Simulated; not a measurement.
# TmGa: one candidate of a structure search, part 2 of 2

The task: take a trial cell of TmGa to zero force and stress.

DFT PBE, scalar-relativistic, plane waves, PAW; 4f electrons in the core of a trivalent norm-conserving potential. Earlier steps stand in the parts before.

## Step 4: Relaxation on the finer mesh

The end of the coarse run is made exact in the group found at a tolerance of 0.06 Å and reduced to its primitive cell.

Contents of input.yaml:

```yaml
crystal:
  lattice:
    - [0.0, 2.9202222919, 2.9202222919]
    - [2.9202222919, 0.0, 2.9202222919]
    - [2.9202222919, 2.9202222919, 0.0]
  atoms:
    - { symbol: Tm, position: [0.0, 0.0, 0.0] }
    - { symbol: Ga, position: [0.5, 0.5, 0.5] }
basis:
  ecutwfc: 690
kpoints:
  mp_grid: { grid: [16, 16, 16] }
hamiltonian:
  xc: pbe
  pseudopotentials:
    kind: paw
    paw: { Tm: "pseudopotentials/pbe/nc/lanthanide_3plus/Tm.nc.paw" }
scf:
  occupations: { method: gaussian, width: 0.1 }
output:
  forces: true
  stress: true
  eigenvalues: true
relax:
  adjacent_minimum: "off"
  f_tol: 0.01
  max_steps: 80
  cell: { stress_tol: 0.05 }
```

Started as:

```
dft run input.yaml --threads 1 --pin off --max-ram 2560MiB --backend cpu --events-out ev --progress --plain --runs-dir out
```

The program printed, shortened:

```text
Warning: RAYON_NUM_THREADS=1 ignored (pool sized by the plan → 1); use --threads N
Tm: read from a norm-conserving record beside PAW files; such a site has no one-centre terms, and under a hybrid no exact exchange with its core (scaled_semilocal), whatever hamiltonian.pseudopotentials.frozen_core_exchange says
[...]
Pseudopotentials: kind: paw
Pseudopotential: Tm, nc, valence charge 11, recommended cutoff 680.284656 eV (normal), <dir>
Pseudopotential: Ga, paw, valence charge 13, recommended cutoff 420 eV (normal), Ga.paw
Functional definition: PBE
[...]
Crystal: 2 atoms, lattice volume = 49.806 Å³
Basis set: ecut = 690 eV, 2085 PW (Γ), exchange–correlation on 72×72×72 points (8 copies of the dense FFT grid, shifted against one another)
Bands: 16, of which v1, the nominal top of the filled ones, is band 12 counted from 1 (11 counted from 0)
Symmetry: 48 space group operations
[...]
  atom   2  Ga     0.00000000    -0.00000000    -0.00000000
[...]
--- Stress (GPa, compression-positive) ---
        0.023834      -0.000000      -0.000000
        0.000000       0.023834       0.000000
       -0.000000       0.000000       0.023834
  P = ⅓ Tr σ = 0.0238 GPa (0.238 kbar)
--- Band table (eV; the first three rows and the last of 145) ---
  k-point 0: bands = ["-43.1731", "-15.9320", "-15.9320", "-15.9320", "-5.0890", "-5.0890", "-5.0399", "-5.0399", "-5.0399", "1.2837", "11.1187", "11.1187", "11.1187", "12.1126", "12.1126", "12.9941"]
[...]
--- Relaxed structure (1 steps of the walk, 1 accepted, 1 SCFs on fresh bases) ---
  F+E_penalty+E_count = -5031.37983247 eV   max|allowed force component| = 1.160e-28 eV/Å   (the final SCF, on the basis selected at the relaxed cell)
  cell:  # Å, volume = 49.8055 Å³
    - [0.0, 2.9202222919, 2.9202222919]
    - [2.9202222919, 0.0, 2.9202222919]
    - [2.9202222919, 2.9202222919, 0.0]
  atoms:
    - { symbol: Tm, position: [0.0, 0.0, 0.0] }
    - { symbol: Ga, position: [0.49999999999999994, 0.49999999999999994, 0.49999999999999994] }
```

Run time: 59 s. Hardware: 1 thread of Intel Xeon at 2.50GHz (Skylake/Cascade Lake), shared host; peak memory 0.52 GiB.

Relaxation path:

```
step  E - E(step 1) (eV/cell)  largest force component (eV/Å)  pressure (GPa)  volume (Å³)
   1                   0.0000                          0.0000            0.02        49.81
   2                   0.0000                          0.0000            0.02        49.81
```

Step 1 is the start. Step 2 repeats the geometry before it on a plane-wave basis chosen anew for that cell, so its energy need not be comparable with the rows above.

Lengths and angles in the start's conventional setting:

|  | before | after | change |
| --- | --- | --- | --- |
| a (Å) | 5.840 | 5.840 | 0.0 % |
| b (Å) | 5.840 | 5.840 | 0.0 % |
| c (Å) | 5.840 | 5.840 | 0.0 % |
| volume (Å³/atom) | 24.90 | 24.90 | 0.0 % |
| shortest distance (Å) | 2.920 | 2.920 | 0.0 % |
| space group (0.01 Å) | Fm-3m | Fm-3m | same |

Forces and stress were held to the start's 48 operations: a distortion of lower symmetry was not tested.

## Step 5: Variant: ecutwfc 700 eV, lower_state_search off

input.yaml, as its differences from that of step 4:

```diff
@@ -9,3 +9,3 @@
 basis:
-  ecutwfc: 690
+  ecutwfc: "700 eV"
 kpoints:
@@ -19,10 +19,6 @@
   occupations: { method: gaussian, width: 0.1 }
+  lower_state_search: "off"
 output:
   forces: true
+  eigenvalues: true
   stress: true
-  eigenvalues: true
-relax:
-  adjacent_minimum: "off"
-  f_tol: 0.01
-  max_steps: 80
-  cell: { stress_tol: 0.05 }
```

Started as:

```
dft run input.yaml --threads 1 --pin off --max-ram 2560MiB --backend cpu --events-out ev --progress --plain --runs-dir out
```

The program printed, shortened:

```text
Warning: RAYON_NUM_THREADS=1 ignored (pool sized by the plan → 1); use --threads N
Tm: read from a norm-conserving record beside PAW files; such a site has no one-centre terms, and under a hybrid no exact exchange with its core (scaled_semilocal), whatever hamiltonian.pseudopotentials.frozen_core_exchange says
[...]
Pseudopotentials: kind: paw
Pseudopotential: Tm, nc, valence charge 11, recommended cutoff 680.284656 eV (normal), <dir>
Pseudopotential: Ga, paw, valence charge 13, recommended cutoff 420 eV (normal), Ga.paw
Functional definition: PBE
[...]
Crystal: 2 atoms, lattice volume = 49.806 Å³
Basis set: ecut = 700 eV, 2085 PW (Γ), exchange–correlation on 72×72×72 points (8 copies of the dense FFT grid, shifted against one another)
Bands: 16, of which v1, the nominal top of the filled ones, is band 12 counted from 1 (11 counted from 0)
Symmetry: 48 space group operations
[...]
SCF iter   8: F=-5031.381037 eV  HF=-5031.381037 eV  |F-HF|=4.12e-9  |Δ(HF+E_count)|=   7.67e-8  Δρ=4.62e-6  dr2=9.37e-9  ethr=4.17e-10  ⟨swp⟩=7.0  Hψ=12813  notcnv=0
[...]
SCF converged after 8 iterations
Free energy (F): -5031.381037 eV
[...]
E sigma→0 (E₀):  -5031.371348 eV
Entropy (-TS):   -0.019377 eV (-9.689 meV/atom)
Fermi energy:    9.260301 eV
[...]
--- Forces (eV/Å), atoms counted from 1 ---
  atom   1  Tm    -0.00000000     0.00000000     0.00000000
  atom   2  Ga     0.00000000    -0.00000000     0.00000000
[...]
--- Stress (GPa, compression-positive) ---
        0.023492      -0.000000       0.000000
       -0.000000       0.023492       0.000000
        0.000000       0.000000       0.023492
  P = ⅓ Tr σ = 0.0235 GPa (0.235 kbar)
--- Band table (eV; the first three rows and the last of 145) ---
  k-point 0: bands = ["-43.1730", "-15.9319", "-15.9319", "-15.9319", "-5.0891", "-5.0891", "-5.0400", "-5.0400", "-5.0400", "1.2837", "11.1187", "11.1187", "11.1187", "12.1126", "12.1127", "12.9940"]
[...]
```

Wall time 30 s (1 thread of Intel Xeon at 2.50GHz (Skylake/Cascade Lake), shared host); peak memory 0.49 GiB.

```tsv
run	ending	energy change	pressure (GPa)	gap (eV)	force (eV/Å)	cycles	time
step 4	converged	0	0.0	0.00	0.00	-	59 s
variant	converged	-0.6 meV/atom	0.0	0.00	0.00	8	30 s
```

Changing the cutoff and search for lower states moves the energy by -0.6 meV/atom.

## Step 6: What came out

What follows sums up all 2 parts. Changes of volume or cell count from the first structure of part 1.

| quantity | value |
| --- | --- |
| symmetry at the end (tolerance 0.05 Å) | space group Fm-3m (No. 225) |
| conventional cell | a = 5.840 Å, b = 5.840 Å, c = 5.840 Å, α = 90.00°, β = 90.00°, γ = 90.00° |
| volume | 24.90 Å³/atom |
| energy over the elements | -0.25 eV/atom |
| gap on the mesh | none (metal) |

**Reading.** The space group Fm-3m (No. 225) is kept, and the volume per atom grows by 8.1 % from the first guess. A negative formation energy is needed for stability but isn't enough; other structures and compounds were not set against it here. No finished test with a distortion of lower symmetry is shown, so the end may be a saddle point. The runs treat Tm without spin-orbit coupling. The lanthanide's 4f electrons sit in the core of its potential, so it is trivalent by construction and shows no f bands or moments.

